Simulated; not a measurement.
# Na2S: single points about a listed cell

Aim: see how energy, forces, stress and gap of Na2S answer to further strains and shifts. Nothing is relaxed unless a step says so.

Program: an electronic-structure code. Level of theory: DFT PBEsol, scalar-relativistic, plane waves, PAW. These are calculated values, not measurements.

1 further run of the same task is left out (set aside as unsound or not needed).

### Step 1. The system as given

It takes space group Fm-3m (No. 225, cubic). The conventional cell has a = 6.526 Å, b = 6.526 Å, c = 6.526 Å, α = 90.00°, β = 90.00°, γ = 90.00°. Na (site symmetry -43m) has 4 S at 2.83 Å as nearest neighbours. Around S (site symmetry m-3m) lie 8 Na at 2.83 Å.

Coordinates:

```
CELL_PARAMETERS angstrom
0.00000 3.26300 3.26300
3.26300 0.00000 3.26300
3.26300 3.26300 0.00000
ATOMIC_POSITIONS crystal
Na 0.25000 0.25000 0.25000
Na 0.75000 0.75000 0.75000
S 0.00000 0.00000 0.00000
```

The structure comes from the Crystallography Open Database.

### Step 2. A change within a subgroup

Against the listed cell: strain xx, yy, zz, yz, xz, xy = +0.8, +0.8, +0.8, +4.0, +4.0, +4.0 %; atoms moved by 0.06 Å root mean square, at most 0.07 Å.

Contents of input.yaml:

```yaml
crystal:
  lattice:
    - [0.26104, 3.42066816, 3.42066816]
    - [3.42066816, 0.26104, 3.42066816]
    - [3.42066816, 3.42066816, 0.26104]
  atoms:
    - { symbol: Na, position: [0.243498865, 0.243498865, 0.243498865] }
    - { symbol: Na, position: [0.756501135, 0.756501135, 0.756501135] }
    - { symbol: S, position: [0.0, 0.0, 0.0] }
basis:
  ecutwfc: 420
kpoints:
  mp_grid: { grid: [8, 8, 8] }
hamiltonian:
  xc: pbesol
scf:
  occupations: { method: gaussian, width: 0.02 }
output:
  forces: true
  stress: true
  eigenvalues: true
  populations: true
```

What it wrote, cut to the lines that bear on the results:

```text
Warning: RAYON_NUM_THREADS=1 ignored (pool sized by the plan → 1); use --threads N
[...]
Pseudopotentials: kind: paw
Pseudopotential: Na, paw, valence charge 9, recommended cutoff 420 eV (normal), Na.paw
Pseudopotential: S, paw, valence charge 6, recommended cutoff 420 eV (normal), S.paw
Functional definition: PBEsol
[...]
Crystal: 3 atoms, lattice volume = 70.905 Å³
Basis set: ecut = 420 eV, 1381 PW (Γ), exchange–correlation on 72×72×72 points (8 copies of the dense FFT grid, shifted against one another)
Bands: 16, of which v1, the nominal top of the filled ones, is band 12 counted from 1 (11 counted from 0)
Symmetry: 12 space group operations
Space group: R-3m (ITA 166), of the structure as read, at distance tolerance 4.1e-5 Å
k-points: 65 of 512
[...]
SCF iter   1: F=—  HF=-3839.771579 eV  |F-HF|=—  |Δ(HF+E_count)|=         —  Δρ=3.05e-3  dr2=8.70e-3  ethr=1.77e-3  ⟨swp⟩=6.0  Hψ=5055  notcnv=0
[...]
SCF iter   6: F=-3839.766275 eV  HF=-3839.766275 eV  |F-HF|=4.43e-8  |Δ(HF+E_count)|=   3.02e-8  Δρ=6.15e-6  dr2=6.34e-8  ethr=4.17e-10  ⟨swp⟩=4.2  Hψ=3271  notcnv=0
[...]
SCF converged after 6 iterations
Free energy (F): -3839.766275 eV
[...]
E sigma→0 (E₀):  -3839.766275 eV
Fermi energy:    3.083226 eV
[...]
--- Forces (eV/Å), atoms counted from 1 ---
  atom   1  Na     0.09169908     0.09169908     0.09169908
  atom   2  Na    -0.09169908    -0.09169908    -0.09169908
  atom   3  S     -0.00000000     0.00000000    -0.00000000
[...]
--- Stress (GPa, compression-positive) ---
       -0.803424      -1.238658      -1.238658
       -1.238658      -0.803424      -1.238658
       -1.238658      -1.238658      -0.803424
  P = ⅓ Tr σ = -0.8034 GPa (-8.034 kbar)
--- Band table (eV; the first three rows and the last of 65) ---
  k-point 0: bands = ["-48.1387", "-48.1270", "-20.2549", "-20.2462", "-20.2462", "-20.1982", "-20.1982", "-20.1923", "-8.2020", "1.6650", "2.0444", "2.0444", "4.1219", "8.7546", "9.9570", "9.9570"]
[...]
--- Löwdin populations: 3 sites ---
  site symbol       q [e]
     0     Na      8.3784
     1     Na      8.3784
     2      S      7.1503
  spilling = 0.003874 (of n_electrons = 24.000000)
```

Wall time 2.2 s (1 thread of an x86-64 CPU, shared host); peak memory 0.41 GiB.

Per atom:

```csv
atom,Löwdin electrons
Na1,8.38
Na2,8.38
S3,7.15
```

### Step 3. A distortion that keeps the symmetry

The change: strain xx, yy, zz, yz, xz, xy = +1.7, +1.7, +1.7, +0.0, +0.0, +0.0 %.

Contents of input.yaml:

```yaml
crystal:
  lattice:
    - [0.0, 3.31807944, 3.31807944]
    - [3.31807944, 0.0, 3.31807944]
    - [3.31807944, 3.31807944, 0.0]
  atoms:
    - { symbol: Na, position: [0.25, 0.25, 0.25] }
    - { symbol: Na, position: [0.75, 0.75, 0.75] }
    - { symbol: S, position: [0.0, 0.0, 0.0] }
basis:
  ecutwfc: 420
kpoints:
  mp_grid: { grid: [8, 8, 8] }
hamiltonian:
  xc: pbesol
scf:
  occupations: { method: gaussian, width: 0.02 }
output:
  forces: true
  stress: true
  eigenvalues: true
```

What it wrote, cut to the lines that bear on the results:

```text
Warning: RAYON_NUM_THREADS=1 ignored (pool sized by the plan → 1); use --threads N
[...]
[... 4 set-up lines as earlier in the session ...]
[...]
Crystal: 3 atoms, lattice volume = 73.062 Å³
Basis set: ecut = 420 eV, 1411 PW (Γ), exchange–correlation on 64×64×64 points (8 copies of the dense FFT grid, shifted against one another)
Bands: 16, of which v1, the nominal top of the filled ones, is band 12 counted from 1 (11 counted from 0)
Symmetry: 48 space group operations
Space group: Fm-3m (ITA 225), of the structure as read, at distance tolerance 4.2e-5 Å
k-points: 29 of 512
[...]
SCF iter   1: F=—  HF=-3839.829035 eV  |F-HF|=—  |Δ(HF+E_count)|=         —  Δρ=3.15e-3  dr2=1.09e-2  ethr=1.77e-3  ⟨swp⟩=6.0  Hψ=2222  notcnv=0
[...]
SCF iter   6: F=-3839.823089 eV  HF=-3839.823089 eV  |F-HF|=3.39e-8  |Δ(HF+E_count)|=   4.77e-8  Δρ=5.50e-6  dr2=4.36e-8  ethr=3.97e-10  ⟨swp⟩=2.0  Hψ=1509  notcnv=0
[...]
SCF converged after 6 iterations
Free energy (F): -3839.823089 eV
[...]
E sigma→0 (E₀):  -3839.823089 eV
Fermi energy:    2.818138 eV
[...]
--- Forces (eV/Å), atoms counted from 1 ---
  atom   1  Na     0.00000000    -0.00000000    -0.00000000
  atom   2  Na     0.00000000     0.00000000     0.00000000
  atom   3  S     -0.00000000     0.00000000    -0.00000000
[...]
--- Stress (GPa, compression-positive) ---
       -1.586301       0.000000      -0.000000
       -0.000000      -1.586301       0.000000
        0.000000      -0.000000      -1.586301
  P = ⅓ Tr σ = -1.5863 GPa (-15.863 kbar)
--- Band table (eV; the first three rows and the last of 29) ---
  k-point 0: bands = ["-48.3596", "-48.3496", "-20.4670", "-20.4670", "-20.4670", "-20.4193", "-20.4193", "-20.4193", "-8.3673", "1.6998", "1.6998", "1.6998", "3.9363", "9.1972", "9.1972", "9.1972"]
[...]
```

It took 1 s on 1 thread of an x86-64 CPU, shared host; peak memory 0.38 GiB.

### Step 4. A change within a subgroup

The change: strain xx, yy, zz, yz, xz, xy = -2.8, -2.8, -2.8, +1.0, -1.0, +1.0 %; atoms moved by 0.15 Å root mean square, at most 0.21 Å.

Contents of input.yaml:

```yaml
crystal:
  lattice:
    - [0.0, 3.20377655, 3.20377655]
    - [3.13851655, 0.06526, 3.13851655]
    - [3.20377655, 3.20377655, 0.0]
  atoms:
    - { symbol: Na, position: [0.2630213708, 0.2109358876, 0.2630213708] }
    - { symbol: Na, position: [0.7317851422, 0.8046445734, 0.7317851422] }
    - { symbol: S, position: [0.005193487, -0.0155804611, 0.005193487] }
basis:
  ecutwfc: 420
kpoints:
  mp_grid: { grid: [8, 8, 8] }
hamiltonian:
  xc: pbesol
scf:
  occupations: { method: gaussian, width: 0.02 }
output:
  forces: true
  stress: true
  eigenvalues: true
  populations: true
```

What it wrote, cut to the lines that bear on the results:

```text
Warning: RAYON_NUM_THREADS=1 ignored (pool sized by the plan → 1); use --threads N
[...]
[... 4 set-up lines as earlier in the session ...]
[...]
Crystal: 3 atoms, lattice volume = 63.759 Å³
Basis set: ecut = 420 eV, 1241 PW (Γ), exchange–correlation on 64×60×64 points (8 copies of the dense FFT grid, shifted against one another)
Bands: 16, of which v1, the nominal top of the filled ones, is band 12 counted from 1 (11 counted from 0)
Symmetry: 6 space group operations
Space group: R3m (ITA 160), of the structure as read, at distance tolerance 4.0e-5 Å
k-points: 65 of 512 (time reversal used)
[...]
SCF converged after 6 iterations
Free energy (F): -3839.727895 eV
[...]
E sigma→0 (E₀):  -3839.727895 eV
Fermi energy:    3.985466 eV
[...]
--- Forces (eV/Å), atoms counted from 1 ---
  atom   1  Na     0.18660977    -0.18660977     0.18660977
  atom   2  Na    -0.29935463     0.29935463    -0.29935463
  atom   3  S      0.11273996    -0.11273996     0.11273996
[...]
--- Stress (GPa, compression-positive) ---
        2.766154       0.631419      -0.631419
        0.631419       2.766154       0.631419
       -0.631419       0.631419       2.766154
  P = ⅓ Tr σ = 2.7662 GPa (27.662 kbar)
--- Band table (eV; the first three rows and the last of 65) ---
  k-point 0: bands = ["-47.2697", "-47.2437", "-19.3983", "-19.3983", "-19.3908", "-19.3241", "-19.3084", "-19.3084", "-7.6994", "2.4739", "2.4739", "2.7545", "5.2165", "10.3981", "10.3981", "10.7692"]
[...]
--- Löwdin populations: 3 sites ---
  site symbol       q [e]
     0     Na      8.3729
     1     Na      8.3705
     2      S      7.1688
  spilling = 0.003659 (of n_electrons = 24.000000)
```

It took 4.1 s on 1 thread of an x86-64 CPU, shared host; peak memory 0.41 GiB.

By site:

```
atom  Löwdin electrons
 Na1              8.37
 Na2              8.37
  S3              7.17
```

### Step 5. A distortion of lower symmetry

Against the listed cell: strain xx, yy, zz, yz, xz, xy = -0.7, -0.7, -0.7, +4.0, +4.0, -4.0 %; atoms moved by 0.06 Å root mean square, at most 0.08 Å.

Contents of input.yaml:

```yaml
crystal:
  lattice:
    - [0.0, 3.37012429, 3.37012429]
    - [3.37012429, 0.0, 3.37012429]
    - [3.10908429, 3.10908429, 0.26104]
  atoms:
    - { symbol: Na, position: [0.2427772607, 0.2427772607, 0.271668218] }
    - { symbol: Na, position: [0.7518397085, 0.7518397085, 0.7444808744] }
    - { symbol: S, position: [0.0053830308, 0.0053830308, -0.0161490925] }
basis:
  ecutwfc: 420
kpoints:
  mp_grid: { grid: [8, 8, 8] }
hamiltonian:
  xc: pbesol
scf:
  occupations: { method: gaussian, width: 0.02 }
output:
  forces: true
  stress: true
  eigenvalues: true
```

What it wrote, cut to the lines that bear on the results:

```text
Warning: RAYON_NUM_THREADS=1 ignored (pool sized by the plan → 1); use --threads N
[...]
[... 4 set-up lines as earlier in the session ...]
[...]
Crystal: 3 atoms, lattice volume = 67.660 Å³
Basis set: ecut = 420 eV, 1331 PW (Γ), exchange–correlation on 64×64×60 points (8 copies of the dense FFT grid, shifted against one another)
Bands: 16, of which v1, the nominal top of the filled ones, is band 12 counted from 1 (11 counted from 0)
[... 1 set-up line as earlier in the session ...]
Space group: R3m (ITA 160), of the structure as read, at distance tolerance 4.1e-5 Å
k-points: 65 of 512 (time reversal used)
[...]
SCF iter   1: F=—  HF=-3839.661352 eV  |F-HF|=—  |Δ(HF+E_count)|=         —  Δρ=3.32e-3  dr2=1.06e-2  ethr=1.77e-3  ⟨swp⟩=6.0  Hψ=5038  notcnv=0
[...]
SCF iter   6: F=-3839.655266 eV  HF=-3839.655266 eV  |F-HF|=9.17e-9  |Δ(HF+E_count)|=   3.67e-8  Δρ=3.06e-6  dr2=4.77e-9  ethr=2.12e-10  ⟨swp⟩=2.0  Hψ=3736  notcnv=0
[...]
SCF converged after 6 iterations
Free energy (F): -3839.655266 eV
[...]
E sigma→0 (E₀):  -3839.655266 eV
Fermi energy:    3.432665 eV
[...]
--- Forces (eV/Å), atoms counted from 1 ---
  atom   1  Na    -0.59162181    -0.59162181     0.59162181
  atom   2  Na     0.20086170     0.20086170    -0.20086170
  atom   3  S      0.39076513     0.39076513    -0.39076513
[...]
--- Stress (GPa, compression-positive) ---
        1.855965       3.071308      -3.071308
        3.071308       1.855965      -3.071308
       -3.071308      -3.071308       1.855965
  P = ⅓ Tr σ = 1.8560 GPa (18.560 kbar)
--- Band table (eV; the first three rows and the last of 65) ---
  k-point 0: bands = ["-47.7189", "-47.6756", "-19.8326", "-19.8326", "-19.8214", "-19.7647", "-19.7548", "-19.7548", "-8.0063", "2.1179", "2.1179", "2.2822", "4.5832", "9.4626", "9.4626", "11.1533"]
[...]
```

Run time: 2.7 s. Hardware: 1 thread of an x86-64 CPU, shared host; peak memory 0.42 GiB.

### Step 6. A distortion of lower symmetry

What differs from the listed cell: strain xx, yy, zz, yz, xz, xy = +1.0, +1.0, +1.0, +6.0, +6.0, -6.0 %; atoms moved by 0.06 Å root mean square, at most 0.07 Å.

Contents of input.yaml:

```yaml
crystal:
  lattice:
    - [0.0, 3.49052899, 3.49052899]
    - [3.49052899, 0.0, 3.49052899]
    - [3.09896899, 3.09896899, 0.39156]
  atoms:
    - { symbol: Na, position: [0.243498865, 0.243498865, 0.2695034049] }
    - { symbol: Na, position: [0.756501135, 0.756501135, 0.7304965951] }
    - { symbol: S, position: [0.0, 0.0, 0.0] }
basis:
  ecutwfc: 420
kpoints:
  mp_grid: { grid: [8, 8, 8] }
hamiltonian:
  xc: pbesol
scf:
  occupations: { method: gaussian, width: 0.02 }
output:
  forces: true
  stress: true
  eigenvalues: true
```

What it wrote, cut to the lines that bear on the results:

```text
Warning: RAYON_NUM_THREADS=1 ignored (pool sized by the plan → 1); use --threads N
[...]
[... 4 set-up lines as earlier in the session ...]
[...]
Crystal: 3 atoms, lattice volume = 70.744 Å³
Basis set: ecut = 420 eV, 1385 PW (Γ), exchange–correlation on 72×72×60 points (8 copies of the dense FFT grid, shifted against one another)
Bands: 16, of which v1, the nominal top of the filled ones, is band 12 counted from 1 (11 counted from 0)
[... 2 set-up lines as earlier in the session ...]
k-points: 65 of 512
[...]
SCF iter   1: F=—  HF=-3839.496828 eV  |F-HF|=—  |Δ(HF+E_count)|=         —  Δρ=3.14e-3  dr2=9.94e-3  ethr=1.77e-3  ⟨swp⟩=6.0  Hψ=5010  notcnv=0
[...]
SCF iter   6: F=-3839.491135 eV  HF=-3839.491135 eV  |F-HF|=1.13e-8  |Δ(HF+E_count)|=   5.12e-8  Δρ=3.74e-6  dr2=1.61e-8  ethr=4.09e-10  ⟨swp⟩=2.0  Hψ=3380  notcnv=0
[...]
SCF converged after 6 iterations
Free energy (F): -3839.491135 eV
[...]
E sigma→0 (E₀):  -3839.491135 eV
Fermi energy:    3.080348 eV
[...]
--- Forces (eV/Å), atoms counted from 1 ---
  atom   1  Na    -0.58541009    -0.58541009     0.58541009
  atom   2  Na     0.58541009     0.58541009    -0.58541009
  atom   3  S      0.00000000     0.00000000    -0.00000000
[...]
--- Stress (GPa, compression-positive) ---
        1.731364       4.376366      -4.376366
        4.376366       1.731364      -4.376366
       -4.376366      -4.376366       1.731364
  P = ⅓ Tr σ = 1.7314 GPa (17.314 kbar)
--- Band table (eV; the first three rows and the last of 65) ---
  k-point 0: bands = ["-48.0442", "-48.0333", "-20.1637", "-20.1637", "-20.1536", "-20.1188", "-20.1034", "-20.1034", "-8.2151", "1.8466", "1.8466", "2.0345", "4.1262", "8.8755", "8.8755", "11.3348"]
[...]
```

Wall time 1.9 s (1 thread of an x86-64 CPU, shared host); peak memory 0.42 GiB.

Sizes of the forces (eV/Å): Na1 1.01, Na2 1.01, S3 0.00.

### Step 7. A change within a subgroup

The change: strain xx, yy, zz, yz, xz, xy = +3.4, +3.4, +3.4, +4.0, +4.0, -4.0 %; atoms moved by 0.10 Å root mean square, at most 0.12 Å.

Contents of input.yaml:

```yaml
crystal:
  lattice:
    - [0.0, 3.50599561, 3.50599561]
    - [3.50599561, 0.0, 3.50599561]
    - [3.24495561, 3.24495561, 0.26104]
  atoms:
    - { symbol: Na, position: [0.2392769617, 0.2392769617, 0.2821691148] }
    - { symbol: Na, position: [0.7497790074, 0.7497790074, 0.7506629779] }
    - { symbol: S, position: [0.0109440309, 0.0109440309, -0.0328320927] }
basis:
  ecutwfc: 420
kpoints:
  mp_grid: { grid: [8, 8, 8] }
hamiltonian:
  xc: pbesol
scf:
  occupations: { method: gaussian, width: 0.02 }
output:
  forces: true
  stress: true
  eigenvalues: true
```

What it wrote:

```text
Warning: RAYON_NUM_THREADS=1 ignored (pool sized by the plan → 1); use --threads N
Engine: dft, x86_64-unknown-linux-gnu
[... 4 set-up lines as earlier in the session ...]
  exchange = pbesol_x
  correlation = pbesol_c
Crystal: 3 atoms, lattice volume = 76.565 Å³
Basis set: ecut = 420 eV, 1477 PW (Γ), exchange–correlation on 72×72×64 points (8 copies of the dense FFT grid, shifted against one another)
Bands: 16, of which v1, the nominal top of the filled ones, is band 12 counted from 1 (11 counted from 0)
[... 1 set-up line as earlier in the session ...]
Space group: R3m (ITA 160), of the structure as read, at distance tolerance 4.2e-5 Å
k-points: 65 of 512 (time reversal used)
Non-local potential: Na, projectors of the file, l = 0: 3, l = 1: 2, l = 2: 1
Non-local potential: S, projectors of the file, l = 0: 2, l = 1: 2, l = 2: 2
PAW form: soft (Blöchl's): semilocal exchange-correlation on the pseudo side does not see the compensation charge
PAW frozen core: Na, regenerated for the run's functional, and the local potential with it (the file was generated under x = pbe(κ = 0.804, μ = 0.2195149727645171), c = pbe(β = 0.06672455060314922))
PAW frozen core: S, regenerated for the run's functional, and the local potential with it (the file was generated under x = pbe(κ = 0.804, μ = 0.2195149727645171), c = pbe(β = 0.06672455060314922))
PAW one-centre angular grid: Na, 110 points (default); XC on 64 Gauss nodes
PAW one-centre angular grid: S, 110 points (default); XC on 64 Gauss nodes
Initial density: superposition of atomic densities (neutral atoms: chi_scale 0, normalization atom), corrected by the library's trained network
Initial wavefunctions: pseudopotential atomic-orbital guess
Functional: x = pbesol(κ = 0.804, μ = 0.12345679012345678), c = pbesol(β = 0.046)
SCF iter   1: F=—  HF=-3839.596441 eV  |F-HF|=—  |Δ(HF+E_count)|=         —  Δρ=2.97e-3  dr2=1.03e-2  ethr=1.77e-3  ⟨swp⟩=6.0  Hψ=4968  notcnv=0
preconditioner: auto → none  [insulator: Δε(μ)=1.929 eV  Ē_g=9.029 eV  σ=0.020 eV  W_gap=1.00  n_scr=14 (ndim 8)  ℏωp=12.0 eV  f_vac=0.136  D(μ)=0.00/eV (n_scr^D=0)  ε∞_Penn≈2.8]
SCF iter   2: F=—  HF=-3839.590931 eV  |F-HF|=—  |Δ(HF+E_count)|=   5.51e-3  Δρ=8.10e-4  dr2=3.51e-4  ethr=4.29e-5  ⟨swp⟩=2.0  Hψ=2081  notcnv=0
SCF iter   3: F=—  HF=-3839.590884 eV  |F-HF|=—  |Δ(HF+E_count)|=   4.70e-5  Δρ=2.65e-4  dr2=6.20e-5  ethr=1.46e-6  ⟨swp⟩=2.0  Hψ=1690  notcnv=0
SCF iter   4: F=—  HF=-3839.590901 eV  |F-HF|=—  |Δ(HF+E_count)|=   1.67e-5  Δρ=8.92e-5  dr2=4.49e-6  ethr=2.59e-7  ⟨swp⟩=2.0  Hψ=1235  notcnv=0
SCF iter   5: F=—  HF=-3839.590903 eV  |F-HF|=—  |Δ(HF+E_count)|=   2.20e-6  Δρ=1.46e-5  dr2=3.80e-7  ethr=1.87e-8  ⟨swp⟩=2.0  Hψ=1300  notcnv=0
SCF iter   6: F=-3839.590903 eV  HF=-3839.590903 eV  |F-HF|=8.02e-9  |Δ(HF+E_count)|=   2.69e-8  Δρ=3.47e-6  dr2=1.09e-8  ethr=4.17e-10  ⟨swp⟩=4.7  Hψ=3653  notcnv=0
SCF 1 converged in 6 iterations: F = -3839.590903 eV  dr2 = 1.09e-8
SCF converged after 6 iterations
Free energy (F): -3839.590903 eV
Harris-Foulkes:  -3839.590903 eV  (|F-HF|=8.02e-9)
Internal energy: -3839.590903 eV  (E = F + TS)
E sigma→0 (E₀):  -3839.590903 eV
Fermi energy:    2.507451 eV
--- Per-component energies (eV) ---
  E_band       = -455.973918
  E_kinetic    = 348.294808
  E_local      = -2901.521729  (includes V_loc(G=0)·N_el)
  E_nonlocal   = 260.295309
  E_hartree    = 1053.421949
  E_xc         = -173.266125
  E_vxc        = -187.142543  (∫ρ·V_xc dr)
  E_paw        = -1090.955845  (= ΣΔE_a)
  E_vpaw       = -82.744890  (= ΣTr[D̂ρ^β])
  E_aug_tail   = -0.000044  (compensation charges beyond the density's cutoff)
  E_ewald      = -1336.030563
  E_core_change = 0.171337  (= ΣΔE_core)
  E_smearing   = -0.000000  (= −TS)
  E_closure    = -0.000000  (closes the sum)
  Σ components = -3839.590903   (vs F -3839.590903, Δ=0.00e0)
--- Forces (eV/Å), atoms counted from 1 ---
  atom   1  Na    -0.59064205    -0.59064205     0.59064205
  atom   2  Na     0.01487651     0.01487651    -0.01487651
  atom   3  S      0.57575944     0.57575944    -0.57575944
  max |Σ_I F_I| component: 6.10e-6 eV/Å
--- Stress (GPa, compression-positive) ---
       -1.166044       2.181479      -2.181479
        2.181479      -1.166044      -2.181479
       -2.181479      -2.181479      -1.166044
  P = ⅓ Tr σ = -1.1660 GPa (-11.660 kbar)
--- Band table (eV; the first three rows and the last of 65) ---
  k-point 0: bands = ["-48.7473", "-48.6391", "-20.8377", "-20.8377", "-20.8345", "-20.7296", "-20.7296", "-20.7244", "-8.5751", "1.4100", "1.4100", "1.5105", "3.5044", "8.3902", "8.3902", "9.8663"]
  k-point 1: bands = ["-48.7473", "-48.6391", "-20.8372", "-20.8372", "-20.8348", "-20.7305", "-20.7305", "-20.7259", "-8.5385", "1.1404", "1.3762", "1.3762", "3.9800", "8.5486", "8.5486", "9.4364"]
  k-point 2: bands = ["-48.7472", "-48.6391", "-20.8359", "-20.8359", "-20.8357", "-20.7326", "-20.7326", "-20.7293", "-8.4486", "0.5532", "1.2988", "1.2988", "4.8116", "8.4434", "8.4434", "8.5964"]
  k-point 64: bands = ["-48.7471", "-48.6392", "-20.8456", "-20.8394", "-20.8366", "-20.7322", "-20.7293", "-20.7241", "-8.3306", "0.2897", "0.5461", "1.2308", "5.7793", "7.3751", "8.5660", "9.4612"]
```

Run time: 2.9 s. Hardware: 1 thread of an x86-64 CPU, shared host; peak memory 0.43 GiB.

Sizes of the forces (eV/Å): Na1 1.02, Na2 0.03, S3 1.00.

### Step 8. Summary of results

```
step                                  case  energy (meV/atom)  pressure (GPa)  largest force (eV/Å)  gap on the mesh (eV)
                  listed cell, run earlier                  0            -0.3                  0.00                  2.39
   2            a change within a subgroup              +26.3            -0.8                  0.16                  2.08
   3  a distortion that keeps the symmetry               +7.3            -1.6                  0.00                  2.24
   4            a change within a subgroup              +39.0             2.8                  0.52                  2.46
   5        a distortion of lower symmetry              +63.3             1.9                  1.02                  2.30
   6        a distortion of lower symmetry             +118.0             1.7                  1.01                  2.09
   7            a change within a subgroup              +84.7            -1.2                  1.02                  1.99
```

Energies are counted from the listed cell, with the smearing taken to zero. 

At the listed geometry the pressure is -0.3 GPa and the largest force 0.00 eV/Å: close to this functional's equilibrium. No comparable point lies below the listed cell. The costliest is step 6, at 118 meV/atom. Among the distorted cells of the listed formula and level the largest force, 1.02 eV/Å, acts on Na1 in step 5. Among the distorted cells of the listed formula and level the gap runs from 1.99 eV to 2.46 eV.

These are semilocal Kohn-Sham gaps, which aren't the measured quantity. Such gaps usually fall short of the measured ones.
